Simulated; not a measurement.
# CuN+ (doublet): trial inputs and their diagnosis

4 inputs are run for CuN+ (doublet) as typed; the log has to tell whether the result can be used and what must change.

The runs use an electronic-structure code, Gaussian basis; the settings change from run to run.

20 further runs of the same task are left out: 3 for a known fault of the program, 5 that didn't finish, 12 set aside as unsound or not needed. Runs told in other sessions of the task aren't counted.

## 1. The system

The geometry is a PBE0/def2-TZVP stationary point (not a proven minimum) of the parent state, kept for this charge and spin.

2 atoms, charge 1, spin multiplicity 2.

Atoms are counted from 1 here; the program's logs count them from 0.

Bond lengths: Cu1–N2 1.810 Å.

## 2. Attempt 1

in.yaml reads:

```yaml
crystal:
  periodic: [false, false, false]
  atoms:
    - {symbol: Cu, position_ang: [0.000000, 0.000000, 0.000000]}
    - {symbol: N, position_ang: [0.000000, 0.000000, 1.810200]}
basis:
  gaussian: {orbitals: def2-SVP}
total_charge: 1
magnetization: {spin_polarized: false, initial_magnetization: 1}
hamiltonian: {xc: r2scan}
correlation: {method: sc_nevpt2, electrons: outside_noble_gas, active_space: {window: {electrons: 3, orbitals: 3}}}
scf: {lower_state_search: off}
```

Started as:

```bash
$ dft run in.yaml --threads 1 --pin off --events-out ev --progress --plain --max-ram 2393MiB
```

Standard output:

```text
Error: invalid value for `correlation.active_space`: it starts from restricted Hartree–Fock orbitals; set hamiltonian.xc: hf without magnetization.spin_polarized
```

It took 0.03 s on 1 thread of AMD EPYC 7B13, shared host.

**Diagnosis.** The run was refused. An active space is asked on a functional's orbitals. Cure: start from Hartree-Fock.

## 3. Attempt 2

in.yaml reads:

```yaml
crystal:
  periodic: [false, false, false]
  atoms:
    - {symbol: Cu, position_ang: [0.000000, 0.000000, 0.000000]}
    - {symbol: N, position_ang: [0.000000, 0.000000, 3.420735]}
basis:
  gaussian: {orbitals: 6-31G}
total_charge: 1
magnetization: {spin_polarized: false, initial_magnetization: 1}
hamiltonian: {xc: hf}
output: {orbitals: {seedname: orbitals}}
```

The command is unchanged.

Standard output, shortened:

```text
Functional definition: HF
  name "HF"
  cite "Fock, Z. Phys. 61, 126 (1930) doi:10.1007/BF01340294"
  parent pbe
[...]
415 factors; integrals over basis functions are off by at most 4.3e-4 eV
[...]
mean field -46058.13966685 eV, -1692.6054134283 hartree, gradient 4.7e-6 eV, S^2 0.750000; 10 other end points of the search recorded, 0 dependent functions left out
reference -46058.13966685 eV, -1692.6054134283 hartree; 18, 17 occupied and 20, 21 virtual orbitals, 415 factors
Total energy: -46058.13966685 eV, -1692.6054134283 hartree
```

Run time: 1.9 s. Hardware: 1 thread of AMD EPYC 7B13, shared host.

**Diagnosis.** The run converged, which proves nothing about the input. The coordinates are scaled by the bohr-ångström factor. The shortest distance is 3.42 Å, against 1.81 Å in the geometry of step 1. Its energy belongs to another geometry. Cure: restore the coordinates in ångström.

## 4. Attempt 3

in.yaml reads:

```yaml
crystal:
  periodic: [false, false, false]
  atoms:
    - {symbol: Cu, position_ang: [0.000000, 0.000000, 0.000000]}
    - {symbol: N, position_ang: [0.000000, 0.000000, 1.810200]}
basis:
  gaussian: {orbitals: STO-3G}
total_charge: 1
magnetization: {spin_polarized: false, initial_magnetization: 1}
correlation: {active_space: {window: {electrons: 3, orbitals: 3}, states: [{multiplicity: 2, weights: [0]}]}}
scf: {lower_state_search: full}
```

Same command.

Standard output:

```text
Error: set 0 asks for 1 states and needs as many positive weights; it has [0.0]
```

Wall time 0.03 s (1 thread of AMD EPYC 7B13, shared host).

Diagnosis: The run was refused. The list of states asked for (weights, spin or count) can't be met. Cure: mend what the message names.

## 5. Attempt 4

in.yaml reads:

```yaml
crystal:
  periodic: [false, false, false]
  atoms:
    - {symbol: Cu, position_ang: [0.000000, 0.300000, 1.810200]}
    - {symbol: N, position_ang: [0.000000, 0.000000, 1.810200]}
basis:
  gaussian: {orbitals: def2-SVPD}
total_charge: 1
magnetization: {spin_polarized: false, initial_magnetization: 1}
correlation: {method: bccd, electrons: outside_noble_gas}
```

Same command.

Standard output, shortened:

```text
Functional definition: HF
  name "HF"
  cite "Fock, Z. Phys. 61, 126 (1930) doi:10.1007/BF01340294"
  parent pbe
[...]
564 factors; integrals over basis functions are off by at most 3.9e-4 eV
[...]
mean field -44244.28963475 eV, -1625.9476542204 hartree, gradient 1.4e-6 eV, S^2 0.750000; 2 other end points of the search recorded, 0 dependent functions left out
[...]
10 core orbitals not correlated: weight in the atoms' cores, before any rotation towards them, 0.737 or more for the frozen orbitals, at most 0.248 for the correlated occupied ones
reference -44244.28963475 eV, -1625.9476542204 hartree; 8, 7 occupied and 36, 37 virtual orbitals, 564 factors
second order -6.52511420 eV of doubles, -0.08662549 eV of singles
cycle   1  -6.72561803 eV  change   -1.1e-1 eV  update   4.2e-2
[...]
cycle   9  -6.84488318 eV  change    6.7e-7 eV  update   3.1e-6
Total energy: -44251.13451793 eV, -1626.1991990375 hartree
```

It took 2 s on 1 thread of AMD EPYC 7B13, shared host.

**Diagnosis.** The run converged, which proves nothing about the input. One atom lies on top of another. The shortest distance is 0.30 Å, against 1.81 Å in the geometry of step 1. Its energy belongs to another geometry. Fix: restore its position.

## 6. How the runs ended

```csv
attempt,level,ended,cause,time
1,"NEVPT2(3,3)/def2-SVP",refused,an active space is asked on a functional's orbitals,0.03 s
2,HF (ROHF)/6-31G,converged,the coordinates are scaled by the bohr-ångström factor,1.9 s
3,"CASSCF(3,3)/STO-3G",refused,"the list of states asked for (weights, spin or count) can't be met",0.03 s
4,BCCD on ROHF/def2-SVPD,converged,one atom lies on top of another,2 s
```

2 refused, 2 converged. The input that converges on a wrong geometry or spin is the dangerous one: no error points at it, so geometry and ⟨S²⟩ have to be checked.
